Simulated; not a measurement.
# CO on Cu (Copper) (110)

Aim: for Cu (Copper), prepare the clean (110) slab, then compare the adsorption sites of CO.

Program: an electronic-structure code. Level of theory: DFT PBE+D3(BJ), scalar-relativistic, plane waves, PAW. These are calculated values, not measurements.

### 1 The system as given

It takes space group Fm-3m (No. 225, cubic). The conventional cell has a = 3.563 Å, b = 3.563 Å, c = 3.563 Å, α = 90.00°, β = 90.00°, γ = 90.00°. Cu (site symmetry m-3m) has 12 Cu at 2.52 Å as nearest neighbours.

Coordinates:

```
CELL_PARAMETERS angstrom
0.00000 1.78169 1.78169
1.78169 0.00000 1.78169
1.78169 1.78169 0.00000
ATOMIC_POSITIONS crystal
Cu 0.00000 0.00000 0.00000
```

It is the result of an earlier relaxation at this level (volume 11.31 Å³/atom; gap on the mesh: none (metal)).

### 2 Cutting the slab

Miller indices refer to the conventional cell of the relaxed bulk, Fm-3m (No. 225): a = 3.563 Å, b = 3.563 Å, c = 3.563 Å, α = 90.00°, β = 90.00°, γ = 90.00°.

A (110) slab, 6.3 Å thick as cut, with 17 Å of vacuum, in a 2×1 surface cell; its outer planes are Cu (top) and Cu (bottom).

The slab as cut. Its planes from the bottom up:

```csv
plane,atoms per cell,height over the lowest (Å)
1,Cu2,0.00
2,Cu2,1.26
3,Cu2,2.52
4,Cu2,3.78
5,Cu2,5.04
6,Cu2,6.30
```

### 3 Relaxing the clean slab

input.yaml

```yaml
crystal:
  lattice:
    - [5.0393684011, 0.0, 0.0]
    - [0.0, 3.5633715693, 0.0]
    - [0.0, 0.0, 23.2992105014]
  atoms:
    - { symbol: Cu, position: [0.25, 0.5, 0.3648192285] }
    - { symbol: Cu, position: [0.75, 0.5, 0.3648192285] }
    - { symbol: Cu, position: [0.5, 0.0, 0.4188915371] }
    - { symbol: Cu, position: [0.0, 0.0, 0.4188915371] }
    - { symbol: Cu, position: [0.75, 0.5, 0.4729638457] }
    - { symbol: Cu, position: [0.25, 0.5, 0.4729638457] }
    - { symbol: Cu, position: [0.0, 0.0, 0.5270361543] }
    - { symbol: Cu, position: [0.5, 0.0, 0.5270361543] }
    - { symbol: Cu, position: [0.25, 0.5, 0.5811084629] }
    - { symbol: Cu, position: [0.75, 0.5, 0.5811084629] }
    - { symbol: Cu, position: [0.5, 0.0, 0.6351807715] }
    - { symbol: Cu, position: [0.0, 0.0, 0.6351807715] }
basis:
  ecutwfc: 420
kpoints:
  mp_grid: { grid: [6, 8, 1] }
hamiltonian:
  xc: pbe
  dispersion: d3bj
scf:
  occupations: { method: gaussian, width: 0.1 }
output:
  forces: true
  eigenvalues: true
  write_density: true
  write_potential: true
  elf: true
  volumetric_format: npy
relax:
  adjacent_minimum: "off"
  f_tol: 0.03
  max_steps: 70
  constraints: [{ sites: [0, 1, 2, 3, 4, 5] }]
efield:
  axis: 3
  dipole_correction: true
```

Started as:

```sh
> dft run input.yaml --threads 4 --pin off --max-ram 10240MiB --backend cpu --events-out ev --progress --plain --runs-dir out
```

Standard output:

```text
Warning: RAYON_NUM_THREADS=4 ignored (pool sized by the plan → 4); use --threads N
Engine: dft, x86_64-unknown-linux-gnu
Pseudopotentials: kind: paw
Pseudopotential: Cu, paw, valence charge 19, recommended cutoff 420 eV (normal), Cu.paw
Functional definition: PBE
  parameter kappa = 0.804
  parameter beta = 0.06672455060314922
  exchange = pbe_x(kappa = kappa, mu = beta*pi^2/3)
  correlation = pbe_c(beta = beta)
Crystal: 12 atoms, lattice volume = 418.387 Å³
Basis set: ecut = 420 eV, 8175 PW (Γ), exchange–correlation on 72×48×320 points (8 copies of the dense FFT grid, shifted against one another)
Bands: 137, of which v1, the nominal top of the filled ones, is band 114 counted from 1 (113 counted from 0)
Symmetry: 8 space group operations
k-points: 20 of 48
Non-local potential: Cu, projectors of the file, l = 0: 3, l = 1: 2, l = 2: 3, l = 3: 1
PAW form: soft (Blöchl's): semilocal exchange-correlation on the pseudo side does not see the compensation charge
PAW one-centre angular grid: Cu, 590 points (default); XC on 64 Gauss nodes
Initial density: superposition of atomic densities (neutral atoms: chi_scale 0, normalization atom), corrected by the library's trained network
Initial wavefunctions: pseudopotential atomic-orbital guess
Functional: x = pbe(κ = 0.804, μ = 0.2195149727645171), c = pbe(β = 0.06672455060314922)
SCF iter   1: F=—  HF=-79503.455858 eV  |F-HF|=—  |Δ(HF+E_count)|=         —  Δρ=2.23e-3  dr2=1.17e-1  ethr=1.77e-3  p=0.000 e·Å  D=1.66e-13 V/Å  ΔV_dip=-0.00 eV  dr2_dipole=3.91e-9  V_vac-E_F(+/−)=4.22/4.22 eV  ⟨swp⟩=7.0  Hψ=11219  notcnv=0  defer=121
efield: sawtooth ramp at fractional position 0.9500 (placed from the atoms, in the widest stretch of the axis that holds none; the zero of the levels goes with the place), width 0.1000; the density the first Hamiltonian is built on has a dipole p = 0.000 e·Å; the dipole correction subtracts the counter field D = 1.66e-13 V/Å, which shifts the + side's vacuum level by -0.00 eV against the − side's; the planar-averaged density in the ramp window peaks in size at 6.0e-6 e/Å³
preconditioner: auto → LDOS  [metal: Δε(μ)=0.019 eV  Ē_g=7.998 eV  σ=0.100 eV  W_gap=0.11  n_scr=110 (ndim 8)  ℏωp=20.9 eV  f_vac=0.618  D(μ)=6.18/eV (n_scr^D=26)  β→1.0]
SCF iter   2: F=—  HF=-79503.470098 eV  |F-HF|=—  |Δ(HF+E_count)|=   1.42e-2  Δρ=4.36e-3  dr2=4.93e-2  ethr=5.11e-5  p=-0.000 e·Å  D=-4.80e-5 V/Å  ΔV_dip=0.00 eV  dr2_dipole=1.98e-7  V_vac-E_F(+/−)=4.37/4.37 eV  ⟨swp⟩=2.0  Hψ=4508  notcnv=0  defer=280
SCF iter   3: F=—  HF=-79503.461798 eV  |F-HF|=—  |Δ(HF+E_count)|=   8.30e-3  Δρ=5.69e-4  dr2=1.48e-3  ethr=2.16e-5  p=-0.000 e·Å  D=-3.46e-5 V/Å  ΔV_dip=0.00 eV  dr2_dipole=8.16e-8  V_vac-E_F(+/−)=4.37/4.37 eV  ⟨swp⟩=2.0  Hψ=3693  notcnv=0  defer=280
SCF iter   4: F=—  HF=-79503.462285 eV  |F-HF|=—  |Δ(HF+E_count)|=   4.88e-4  Δρ=7.65e-4  dr2=2.87e-3  ethr=6.51e-7  p=-0.000 e·Å  D=-3.16e-6 V/Å  ΔV_dip=0.00 eV  dr2_dipole=4.31e-8  V_vac-E_F(+/−)=4.38/4.38 eV  ⟨swp⟩=3.0  Hψ=5550  notcnv=0  defer=280
SCF iter   5: F=—  HF=-79503.462233 eV  |F-HF|=—  |Δ(HF+E_count)|=   5.22e-5  Δρ=4.90e-4  dr2=6.49e-4  ethr=6.51e-7  p=-0.000 e·Å  D=-3.26e-6 V/Å  ΔV_dip=0.00 eV  dr2_dipole=1.55e-8  V_vac-E_F(+/−)=4.40/4.40 eV  ⟨swp⟩=2.0  Hψ=3714  notcnv=0  defer=280
SCF iter   6: F=—  HF=-79503.462160 eV  |F-HF|=—  |Δ(HF+E_count)|=   7.34e-5  Δρ=9.37e-5  dr2=2.58e-5  ethr=2.85e-7  p=0.000 e·Å  D=9.30e-7 V/Å  ΔV_dip=-0.00 eV  dr2_dipole=4.94e-9  V_vac-E_F(+/−)=4.40/4.40 eV  ⟨swp⟩=2.0  Hψ=3593  notcnv=0  defer=280
SCF iter   7: F=-79503.462184 eV  HF=-79503.462183 eV  |F-HF|=1.92e-6  |Δ(HF+E_count)|=   2.27e-5  Δρ=5.57e-5  dr2=8.57e-6  ethr=9.87e-9  p=-0.000 e·Å  D=-3.33e-6 V/Å  ΔV_dip=0.00 eV  dr2_dipole=2.13e-9  V_vac-E_F(+/−)=4.40/4.40 eV  ⟨swp⟩=22.9  Hψ=30968  notcnv=0
SCF 1 converged in 7 iterations: F = -79503.462184 eV  dr2 = 8.57e-6
relax step   1: F+E_penalty+E_count = -79503.46218444 eV  Δ(F+E_penalty+E_count) = +0.000e0 eV  max|allowed force component| = 4.167e-1 eV/Å  Δτ_max = 0.0000 Å  (7 SCF iters, dr2 threshold 2.25e-5 eV, accepted)
[... 12 lines left out ...]
relax step   2: F+E_penalty+E_count = -79503.47965525 eV  Δ(F+E_penalty+E_count) = -1.747e-2 eV  max|allowed force component| = 2.848e-1 eV/Å  Δτ_max = 0.0187 Å  (6 SCF iters, dr2 threshold 1.09e-5 eV, accepted)
[... 15 lines left out ...]
relax step   3: F+E_penalty+E_count = -79503.49463225 eV  Δ(F+E_penalty+E_count) = -1.498e-2 eV  max|allowed force component| = 6.873e-3 eV/Å  Δτ_max = 0.0389 Å  (9 SCF iters, dr2 threshold 5.07e-6 eV, accepted)
[... 7 lines left out ...]
relax step   4: F+E_penalty+E_count = -79503.49463246 eV  Δ(F+E_penalty+E_count) = -2.081e-7 eV  max|allowed force component| = 6.832e-3 eV/Å  Δτ_max = 0.0000 Å  (3 SCF iters, accepted)
WARN: The output density's exchange-correlation potential varies sharply where the density is thin. Do not read a vacuum level from v_tot or v_xc, or from such a field of the output density. On a cell that repeats whose density bears no net charge and no dipole along the vacuum's axis use v_es (v_loc + v_h of the components); under efield.dipole_correction with no amplitude use v_es + v_field, which holds any external_charges[].barrier, or the levels of the report's work_function block, which leave it out; under a non-zero efield.amplitude the vacuum is tilted and has no level; on a cell that repeats and bears such a dipole with no correction it is tilted too, and efield.dipole_correction with no amplitude gives each side of its ramp a level where efield: is served; in a cell that repeats whose density bears a net charge (total_charge, or a fill off its count) it is curved and has none; of a slab under crystal.periodic whose density bears no net charge use v_es, which has a level on each side, short of where the two are joined; of another it falls or rises all the way out and has none; of a slab beside external_charges read slab_vacuum_level instead, which it has where they leave it neutral. The grid or the basis barely resolves most such structure, and the values can differ between equally converged runs; as a rule a tighter scf.convergence.dr2_threshold does not remove it. Where the density itself ripples (under the LDA too) a higher basis.ecutwfc lessens it. The files hold the spikes' plane waves up to the density's cutoff. Files: v_tot_of_output_density and the like, and their columns of v_z.tsv (output.write_potential); v_xc_of_output_density and the like, and their columns of v_comp_z.tsv (output.write_potential_components). Measured: with its Gaussian average of σ = 0.25 Å subtracted twice, the exchange-correlation potential is over 0.1 eV at 2 of the grid points where the equally averaged density (valence and model cores) is under 1e-3 e/Å³, and 0.104 eV at the most among them, at an averaged density of 7.8e-9 e/Å³. The input density's (outcome.potential() and, of a run that writes arrays, v_tot and v_xc) is over 0.1 eV, so measured, at 50 points of its own thin density, 0.199 eV at the most. See output.write_potential in the manual, Limitations
SCF converged after 3 iterations
Free energy (F): -79503.494632 eV
Harris-Foulkes:  -79503.494633 eV  (|F-HF|=4.64e-8)
Internal energy: -79503.465682 eV  (E = F + TS)
E sigma→0 (E₀):  -79503.480157 eV
Entropy (-TS):   -0.028950 eV (-2.413 meV/atom)
Fermi energy:    2.793769 eV
Dipole field:    D = -0.001315 V/Å  (p = -0.003041 e·Å, saw-weighted, corrected)
Work function:   Φ+ = 4.4368 eV   Φ− = 4.4062 eV
Levels:          The Fermi level and band energies are counted from a zero that moves with the ramp; work functions are not
--- Per-component energies (eV) ---
  E_band       = -7468.822841
  E_kinetic    = 3600.120545
  E_local      = -515846.983300  (includes V_loc(G=0)·N_el)
  E_nonlocal   = 4694.174806
  E_hartree    = 253456.001132
  E_xc         = -1069.184581
  E_vxc        = -1379.170058  (∫ρ·V_xc dr)
  E_paw        = -19969.151338  (= ΣΔE_a)
  E_vpaw       = -5449.084992  (= ΣTr[D̂ρ^β])
  E_aug_tail   = 0.003149  (compensation charges beyond the density's cutoff)
  E_efield     = 0.000002  (sawtooth field / dipole correction)
  E_vefield    = 0.001334  (∫n·V_field dr)
  E_ewald      = 195636.678574
  E_disp       = -5.124671  (pairwise vdW)
  E_smearing   = -0.028950  (= −TS)
  E_closure    = 0.000000  (closes the sum)
  Σ components = -79503.494632   (vs F -79503.494632, Δ=0.00e0)
--- Forces (eV/Å), atoms counted from 1 ---
  atom   1  Cu     0.00000000     0.00000000     0.25900966
  atom   2  Cu     0.00000000     0.00000000     0.25900966
  atom   3  Cu     0.00000000     0.00000000    -0.39784306
  atom   4  Cu     0.00000000     0.00000000    -0.39784306
  atom   5  Cu     0.00000000     0.00000000     0.12597026
  atom   6  Cu     0.00000000     0.00000000     0.12597026
  atom   7  Cu     0.00000000     0.00000000     0.00263454
  atom   8  Cu     0.00000000     0.00000000     0.00263454
  atom   9  Cu    -0.00000000     0.00000000     0.00683185
  atom  10  Cu     0.00000000     0.00000000     0.00683185
  atom  11  Cu    -0.00000000     0.00000000     0.00341730
  atom  12  Cu     0.00000000     0.00000000     0.00341730
  max |Σ_I F_I| component: 4.11e-5 eV/Å
--- Band table (eV; the first three rows and the last of 20) ---
  k-point 0: bands = ["-109.8496", "-109.8390", "-109.8378", "-109.8362", "-109.7953", "-109.7915", "-109.7903", "-109.7862", "-109.3442", "-109.3386", "-109.2926", "-109.2870", "-67.2700", "-67.2688", "-67.2557", "-67.2205", "-67.2171", "-67.2158", "-67.2098", "-67.2085", "-67.2073", "-67.2070", "-67.2054", "-67.1851", "-67.1841", "-67.1783", "-67.1676", "-67.1672", "-67.1653", "-67.1542", "-67.1526", "-67.1471", "-67.1396", "-67.1392", "-67.1328", "-67.1322", "-66.8160", "-66.7683", "-66.7499", "-66.7115", "-66.7088", "-66.7020", "-66.6872", "-66.6809", "-66.6542", "-66.6501", "-66.6419", "-66.6358", "-6.3126", "-4.7514", "-2.7266", "-2.1639", "-2.1063", "-2.0157", "-1.8954", "-1.8767", "-1.6485", "-1.6296", "-1.5879", "-1.4485", "-1.1825", "-1.1698", "-1.1432", "-1.0525", "-1.0001", "-0.9609", "-0.6869", "-0.6300", "-0.6035", "-0.5405", "-0.4318", "-0.4224", "-0.3616", "-0.3295", "-0.2373", "-0.1657", "-0.0785", "-0.0226", "0.0937", "0.1598", "0.2347", "0.2715", "0.3378", "0.3686", "0.4465", "0.4768", "0.5392", "0.5658", "0.5810", "0.6625", "0.7578", "0.8124", "0.8368", "0.8453", "0.9212", "0.9287", "1.0095", "1.1078", "1.1775", "1.1843", "1.1986", "1.2017", "1.2023", "1.2308", "1.2548", "1.2641", "1.2715", "1.3376", "1.3590", "1.3632", "1.4234", "2.2646", "2.7518", "2.7623", "3.3132", "3.3303", "4.2835", "4.3281", "4.3453", "5.2800", "6.4357", "7.0504", "7.5048", "7.8225", "7.9009", "7.9645", "8.0806", "9.8897", "10.2459", "10.3729", "10.5189", "11.1994", "11.2569", "11.3911", "12.5011", "12.5230", "12.6446"]
[... 3 lines left out ...]
--- Relaxed structure (4 steps of the walk, 4 accepted, 0 SCFs on fresh bases) ---
  F+E_penalty+E_count = -79503.49463246 eV   max|allowed force component| = 6.832e-3 eV/Å
  atoms:
    - { symbol: Cu, position: [0.25, 0.5, 0.3648192285] }
    - { symbol: Cu, position: [0.7500000000000001, 0.5, 0.3648192285] }
    - { symbol: Cu, position: [0.5, 0.0, 0.41889153710000004] }
    - { symbol: Cu, position: [0.0, 0.0, 0.41889153710000004] }
    - { symbol: Cu, position: [0.7500000000000001, 0.5, 0.4729638457] }
    - { symbol: Cu, position: [0.25, 0.5, 0.4729638457] }
    - { symbol: Cu, position: [0.0, 3.377998033133778e-36, 0.5270331171522262] }
    - { symbol: Cu, position: [0.5, 3.377998033133778e-36, 0.5270331171522262] }
    - { symbol: Cu, position: [0.25, 0.5, 0.5835771064291979] }
    - { symbol: Cu, position: [0.7500000000000001, 0.5, 0.5835771064291979] }
    - { symbol: Cu, position: [0.5, 1.351199213253511e-35, 0.633857735827605] }
    - { symbol: Cu, position: [1.9108842528429172e-35, 1.351199213253511e-35, 0.633857735827605] }
```

Run time: 2.4 min. Hardware: 4 threads of Oxide Virtual Turin-like (Zen 5), shared host; peak memory 1.8 GiB.

Relaxation path:

```csv
step,energy from step 1 (eV/cell),largest force component (eV/Å)
1,0.0000,0.4167
2,-0.0175,0.2848
3,-0.0324,0.0069
4,-0.0324,0.0068
```

Step 1 is the start.

The cell repeats along c, and a dipole correction in the vacuum removes the field between the copies.

Atoms 1, 2, 3, 4, 5, 6, counted from 1, stay fixed.

From the log: work function 4.44 eV (top face), 4.41 eV (bottom face).

Plane-averaged electrostatic potential energy of an electron across the slab, counted from the Fermi level:

(z (Å), V (eV)): (2.62, 4.41), (2.91, 4.41), (3.49, 4.41), (3.79, 4.41), (4.08, 4.41), (4.37, 4.41), (4.95, 4.40), (5.24, 4.40), (5.53, 4.39), (5.82, 4.37), (6.41, 4.27), (6.70, 4.12), (6.99, 3.83), (7.28, 3.21), (7.86, -1.98), (8.15, -7.08), (8.45, -9.71), (9.03, -7.92), (9.32, -8.42), (9.61, -10.24), (9.90, -10.32), (10.48, -8.18), (10.78, -9.86), (11.07, -10.58), (11.36, -9.23), (11.94, -9.21), (12.23, -10.50), (12.52, -9.62), (12.81, -7.36), (13.40, -9.96), (13.69, -10.62), (13.98, -9.72), (14.27, -9.42), (14.85, -9.75), (15.14, -6.67), (15.44, -1.44), (16.02, 3.33), (16.31, 3.90), (16.60, 4.18), (16.89, 4.31), (17.47, 4.41), (17.77, 4.42), (18.06, 4.43), (18.35, 4.43), (18.93, 4.44), (19.22, 4.44), (19.51, 4.44), (19.80, 4.44), (20.39, 4.44), (20.68, 4.44)

Density in a lattice plane of the grid's cell (edges 5.04 and 23.30 Å, at 0.000 of the third edge), which holds Cu.

Values in e/Å³, 12 rows by 6 columns:
```
 0.00  0.00  0.00  0.00  0.00  0.00
 0.00  0.00  0.00  0.00  0.00  0.00
 0.00  0.00  0.00  0.00  0.00  0.00
 1.22  0.21  0.21  1.22  0.21  0.21
 0.34  0.19  0.19  0.34  0.19  0.19
 4.13  0.35  0.35  4.13  0.35  0.35
64.28  0.91  0.91 64.28  0.91  0.91
 0.04  0.04  0.04  0.04  0.04  0.04
 0.00  0.00  0.00  0.00  0.00  0.00
 0.00  0.00  0.00  0.00  0.00  0.00
 0.00  0.00  0.00  0.00  0.00  0.00
 0.00  0.00  0.00  0.00  0.00  0.00
```
Columns run along the first of these edges and rows up along the second, over one cell in 6 and 12 even steps from the bottom left corner. Atoms in the plane (fractional): Cu at (0.50, 0.42), Cu at (0.00, 0.42), Cu at (0.00, 0.53), Cu at (0.50, 0.53), Cu at (0.50, 0.63), Cu at (0.00, 0.63).

ELF in the same plane.

Ten even steps from '0' (0.00) to '9' (0.57):
```
000000
000000
000000
000000
000000
122122
933933
333333
522522
422422
333333
833833
333333
111111
000000
000000
000000
000000
000000
000000
```
Atoms in the plane (fractional): Cu at (0.50, 0.42), Cu at (0.00, 0.42), Cu at (0.00, 0.53), Cu at (0.50, 0.53), Cu at (0.50, 0.63), Cu at (0.00, 0.63).

Both are smooth fields of the valence electrons: close to the nuclei they are not physical.

[end of part 1 of 4]
